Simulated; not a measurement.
# Ga2Cu: response to strain, part 2 of 2

Aim: deform Ga2Cu (equal xx and yy strain of -1 %) and compute stress, forces and field gradients with LAPW, PAW and all-electron datasets made for the crystal.

DFT PBEsol; a database cell (COD). «Crystal datasets» are all-electron PAW datasets made for this crystal. The steps go on from the part before.

## (5) Datasets made for this crystal

File input.yaml:

```yaml
crystal:
  lattice:
    - [2.8017, 0.0, 0.0]
    - [0.0, 2.8017, 0.0]
    - [0.0, 0.0, 5.839]
  atoms:
    - { symbol: Ga, position: [0.5, 0.5, 0.295] }
    - { symbol: Ga, position: [0.5, 0.5, 0.705] }
    - { symbol: Cu, position: [0.0, 0.0, 0.0] }
kpoints:
  mp_grid: { grid: [14, 14, 7] }
scf:
  occupations: { method: fermi_dirac, width: 0.08 }
hamiltonian:
  xc: pbesol
  pseudopotentials: { kind: all_electron, datasets: crystal }
output:
  forces: true
  stress: true
  eigenvalues: true
  efg: { contact_densities: true }
```

On the command line:

```bash
dft run input.yaml --threads 1 --pin off --max-ram 4096MiB --backend cpu --events-out ev --progress --plain --runs-dir out
```

Standard output:

```text
hamiltonian.pseudopotentials.datasets: crystal makes datasets for this crystal and solves the spheres of its atoms anew in each pass: cutoff 320.0 eV, the density's 1280.0 eV; for an error of 0.50 meV an atom under PBE, 1.5 meV for the cell; an energy difference from a run of another recipe may be off by several times the error for the cell, under r2SCAN by more, where some 0.1 meV an atom stays at smaller errors; Cu in spheres of 1.376 Å, 11 of its electrons in bands, 8 on its site; Ga in spheres of 1.196 Å, 13 of its electrons in bands; only band paths and densities of states list, in semicore columns, the levels of the semicore shells that are solved separately: 3s of Cu, 3p of Cu
band count auto-derived: 24 (N_el = 37.0; filled up to band 19; 23 by the electrons, moments and atoms)
Engine: dft
Pseudopotentials: kind: all_electron
Pseudopotential: Ga, paw, valence charge 13, recommended cutoff 320 eV (normal), Koelling and Harmon's equation, gaussian nucleus
Pseudopotential: Cu, paw, valence charge 19, recommended cutoff 320 eV (normal), Koelling and Harmon's equation, gaussian nucleus
Functional definition: PBEsol
  exchange = pbesol_x
  correlation = pbesol_c
Crystal: 3 atoms, lattice volume = 45.833 Å³
Basis set: ecut = 320 eV, 593 PW (Γ), exchange–correlation on 36×36×72 points (8 copies of the dense FFT grid, shifted against one another)
Bands: 24, of which v1, the nominal top of the filled ones, is band 19 counted from 1 (18 counted from 0)
Symmetry: 16 space group operations
Space group: P4/mmm (ITA 123), of the structure as read, at distance tolerance 3.6e-5 Å
k-points: 144 of 1372
Non-local potential: Ga, projectors of the file, l = 0: 1, l = 1: 1, l = 2: 2
Non-local potential: Cu, projectors of the file, l = 0: 1, l = 1: 1, l = 2: 2
PAW form: soft (Blöchl's): semilocal exchange-correlation on the pseudo side does not see the compensation charge
PAW one-centre angular grid: Ga, 590 points (default); XC on its mesh's 1871 points in the sphere
PAW one-centre angular grid: Cu, 590 points (default); XC on its mesh's 1925 points in the sphere
Initial density: superposition of atomic densities (neutral atoms: chi_scale 0, normalization atom)
Initial wavefunctions: pseudopotential atomic-orbital guess
Functional: x = pbesol(κ = 0.804, μ = 0.12345679012345678), c = pbesol(β = 0.046)
iter 1 solved again at ethr=2.89e-2 eV; its pass at ethr=1.00e-1 eV (dr2=1.07e1 eV) is discarded
SCF iter   1: F=—  HF=-150719.907115 eV  |F-HF|=—  |Δ(HF+E_count)|=         —  Δρ=1.40e-1  dr2=1.08e1  ethr=2.89e-2  ⟨swp⟩=2.0  Hψ=16770  notcnv=0
preconditioner: auto → Kerker (q_TF=auto, 2.633 Å⁻¹)  [metal: Δε(μ)=0.018 eV  Ē_g=14.484 eV  σ=0.080 eV  W_gap=0.06  n_scr=16 (ndim 8)  ℏωp=33.4 eV  f_vac=0.000  D(μ)=1.15/eV (n_scr^D=2)]
SCF iter   2: F=—  HF=-150721.815291 eV  |F-HF|=—  |Δ(HF+E_count)|=    1.91e0  Δρ=7.44e-2  dr2=3.40e0  ethr=2.89e-2  ⟨swp⟩=3.3  Hψ=8776  notcnv=1  defer=9
iter 3 solved again at ethr=5.11e-4 eV; its pass at ethr=9.18e-3 eV (dr2=1.89e-1 eV) is discarded
SCF iter   3: F=—  HF=-150718.377661 eV  |F-HF|=—  |Δ(HF+E_count)|=    3.44e0  Δρ=2.14e-2  dr2=1.89e-1  ethr=5.11e-4  ⟨swp⟩=2.1  Hψ=14888  notcnv=0  defer=7
SCF iter   4: F=—  HF=-150718.279980 eV  |F-HF|=—  |Δ(HF+E_count)|=   9.77e-2  Δρ=2.04e-2  dr2=2.21e-1  ethr=5.11e-4  ⟨swp⟩=3.2  Hψ=8049  notcnv=0  defer=5
SCF iter   5: F=—  HF=-150718.234873 eV  |F-HF|=—  |Δ(HF+E_count)|=   4.51e-2  Δρ=5.74e-3  dr2=1.45e-2  ethr=5.11e-4  ⟨swp⟩=3.0  Hψ=9043  notcnv=0  defer=3
SCF iter   6: F=—  HF=-150718.240460 eV  |F-HF|=—  |Δ(HF+E_count)|=   5.59e-3  Δρ=3.26e-3  dr2=5.34e-3  ethr=3.93e-5  ⟨swp⟩=3.0  Hψ=6711  notcnv=0  defer=1
SCF iter   7: F=—  HF=-150718.241697 eV  |F-HF|=—  |Δ(HF+E_count)|=   1.24e-3  Δρ=1.65e-3  dr2=1.68e-3  ethr=1.44e-5  ⟨swp⟩=2.3  Hψ=6214  notcnv=0  defer=1
SCF iter   8: F=—  HF=-150718.241553 eV  |F-HF|=—  |Δ(HF+E_count)|=   1.44e-4  Δρ=1.16e-3  dr2=8.93e-4  ethr=4.54e-6  ⟨swp⟩=2.0  Hψ=7491  notcnv=0  defer=1
SCF iter   9: F=—  HF=-150718.241352 eV  |F-HF|=—  |Δ(HF+E_count)|=   2.00e-4  Δρ=1.26e-4  dr2=2.13e-5  ethr=2.41e-6  ⟨swp⟩=3.0  Hψ=6592  notcnv=0
SCF iter  10: F=—  HF=-150718.241351 eV  |F-HF|=—  |Δ(HF+E_count)|=   1.12e-6  Δρ=1.09e-4  dr2=9.65e-6  ethr=5.75e-8  ⟨swp⟩=2.8  Hψ=6450  notcnv=0
SCF iter  11: F=—  HF=-150718.241349 eV  |F-HF|=—  |Δ(HF+E_count)|=   2.41e-6  Δρ=9.20e-6  dr2=5.05e-8  ethr=2.61e-8  ⟨swp⟩=3.0  Hψ=6900  notcnv=0
SCF iter  12: F=-150718.241349 eV  HF=-150718.241349 eV  |F-HF|=7.94e-8  |Δ(HF+E_count)|=   2.47e-8  Δρ=8.30e-6  dr2=7.27e-8  ethr=1.37e-10  ⟨swp⟩=3.0  Hψ=8861  notcnv=0
SCF 1 converged in 12 iterations: F = -150718.241348 eV  dr2 = 7.27e-8
  Residual-converged pass: ⟨swp⟩=2.0  Hψ=4760  notcnv=0  max |occ|·‖R‖ = 6.4e-6 eV (tolerance 6.5e-6 eV)  dr2=7.26e-8  dr2_onsite=4.16e-8  max |Δocc| = 1.8e-9
SCF converged after 12 iterations
Free energy (F): -150718.241348 eV
Harris-Foulkes:  -150718.241348 eV  (|F-HF|=7.94e-8)
Internal energy: -150718.223453 eV  (E = F + TS)
E sigma→0 (E₀):  -150718.232401 eV
Entropy (-TS):   -0.017895 eV (-5.965 meV/atom)
Past the cutoff: the bands carry plane waves up to 1.75 times it, of which those up to 1.5 times it add -0.000272 eV an atom, each by itself; the spheres take 0.000388 eV an atom off the energy for waves past 1.75 times it
By the cutoff:   a pressure is off by up to 0.009 GPa (1.2 times the spheres' own share and the shells' term, over an atom's volume, and 0.004 GPa: a bound that held against runs at twice the plane waves)
Past the cutoffs: a stress includes 0.0032 GPa for waves and charges beyond them, in addition to the slope of what the spheres take
In the spheres:  the bands' charges fall short by 5.5e-7 e at most (sound up to 1e-3), those of shells solved beside the bands by 5.5e-9 e (sound up to 5e-4)
Fermi energy:    14.148126 eV
--- Per-component energies (eV) ---
  The terms above E_closure are by the made datasets' own strengths, without shells solved beside the bands.
--- Forces (eV/Å), atoms counted from 1 ---
  atom   1  Ga    -0.00000000     0.00000000    -0.96567026
  atom   2  Ga     0.00000000     0.00000000     0.96567026
  atom   3  Cu    -0.00000000     0.00000000     0.00000000
  max |Σ_I F_I| component: 1.11e-16 eV/Å
--- Stress (GPa, compression-positive) ---
       -2.845755      -0.000000       0.000000
       -0.000000      -2.845755      -0.000000
        0.000000      -0.000000      -0.536358
  P = ⅓ Tr σ = -2.0760 GPa (-20.760 kbar)
  It holds what live shells' own plane waves past their cutoff add
--- PAW observables at the nuclei: V_zz in 10²¹ V/m², potentials from the cell's mean, atoms counted from 1 ---
  atom   1  Ga V_zz =    -5.605641   η = 0.0000   by run symmetry: allowed
            electrostatic potential = -4133.708161 V   contact ρ = 187125.075018 e/Å³
  atom   2  Ga V_zz =    -5.605641   η = 0.0000   by run symmetry: allowed
            electrostatic potential = -4133.708161 V   contact ρ = 187125.075018 e/Å³
  atom   3  Cu V_zz =    +0.612840   η = 0.0000   by run symmetry: allowed
            electrostatic potential = -3756.875747 V   contact ρ = 147324.011615 e/Å³
--- Band table (eV; the first three rows and the last of 144) ---
  k-point 0: bands = ["-1.1416", "-1.0653", "-1.0070", "-0.7906", "-0.7906", "-0.6956", "-0.6404", "-0.6165", "-0.5854", "-0.5854", "2.6524", "6.5523", "7.8018", "10.0204", "10.8032", "10.8791", "10.8791", "11.2373", "20.2639", "20.9235", "20.9235"]
  k-point 1: bands = ["-1.1340", "-1.0642", "-1.0082", "-0.7894", "-0.7894", "-0.7014", "-0.6400", "-0.6168", "-0.5868", "-0.5868", "2.7430", "5.8661", "8.5641", "10.0204", "10.8777", "10.8777", "10.8836", "11.2373", "18.8910", "21.0380", "21.0380"]
  k-point 2: bands = ["-1.1162", "-1.0614", "-1.0110", "-0.7864", "-0.7864", "-0.7151", "-0.6393", "-0.6176", "-0.5898", "-0.5898", "3.0151", "4.9280", "9.5419", "10.0204", "10.8746", "10.8746", "11.2373", "11.2816", "16.9079", "21.3766", "21.3766"]
  k-point 143: bands = ["-0.9748", "-0.9544", "-0.9544", "-0.9499", "-0.9303", "-0.7172", "-0.7172", "-0.5138", "-0.4970", "-0.4647", "8.9788", "9.8128", "9.8128", "10.8411", "11.5902", "11.7912", "13.1182", "13.1182", "14.3739", "14.3739", "15.3069"]
```

It took 47 s on 1 thread of Arm Neoverse V1, shared host; peak memory 0.91 GiB.

This run gives: pressure -2.08 GPa; no gap; largest force 0.966 eV/Å; Vzz Ga1 -5.61 (η = 0.00), Cu3 0.61 (η = 0.00) (10²¹ V/m²).

## (6) Stress and forces compared

Stress (GPa, compression positive):

| method | xx | yy | zz | yz | xz | xy |
| --- | --- | --- | --- | --- | --- | --- |
| LAPW | -2.84 | -2.84 | -0.54 | 0.00 | 0.00 | 0.00 |
| PAW | -2.89 | -2.89 | -0.57 | 0.00 | 0.00 | 0.00 |
| crystal datasets | -2.85 | -2.85 | -0.54 | 0.00 | 0.00 | 0.00 |

Forces (eV/Å):

| atom | LAPW x | LAPW y | LAPW z | PAW x | PAW y | PAW z | crystal datasets x | crystal datasets y | crystal datasets z |
| --- | --- | --- | --- | --- | --- | --- | --- | --- | --- |
| Ga1 | 0.000 | 0.000 | -0.966 | 0.000 | 0.000 | -0.967 | 0.000 | 0.000 | -0.966 |
| Ga2 | 0.000 | 0.000 | 0.966 | 0.000 | 0.000 | 0.967 | 0.000 | 0.000 | 0.966 |
| Cu3 | 0.000 | 0.000 | 0.000 | 0.000 | 0.000 | 0.000 | 0.000 | 0.000 | 0.000 |

| method | pressure (GPa) | largest force (eV/Å) | Vzz Ga1 (10²¹ V/m²) | Vzz Cu3 (10²¹ V/m²) | SCF cycles, by the record's count |
| --- | --- | --- | --- | --- | --- |
| LAPW | -2.08 | 0.966 | – | – | 12 |
| PAW | -2.12 | 0.967 | -5.59 | 0.59 | 8 |
| crystal datasets | -2.08 | 0.966 | -5.61 | 0.61 | 12 |

## (7) Results

What follows sums up all 2 parts.

```
                                 quantity                                              value
                                 pressure  LAPW -2.08, PAW -2.12, crystal datasets -2.08 GPa
largest shear or deviatoric stress (LAPW)                                           1.54 GPa
```

**Reading.** The largest part of the stress beyond the pressure is 1.54 GPa in size, in the zz component; the atoms are carried along and not relaxed. No run of the undeformed cell stands beside it, so pressure and stress hold what the given cell had before the change, as far as its symmetry allows. PAW: stress within 0.05 GPa of LAPW, forces within 2 meV/Å. Crystal datasets: stress within 0.01 GPa of LAPW, forces within 1 meV/Å.
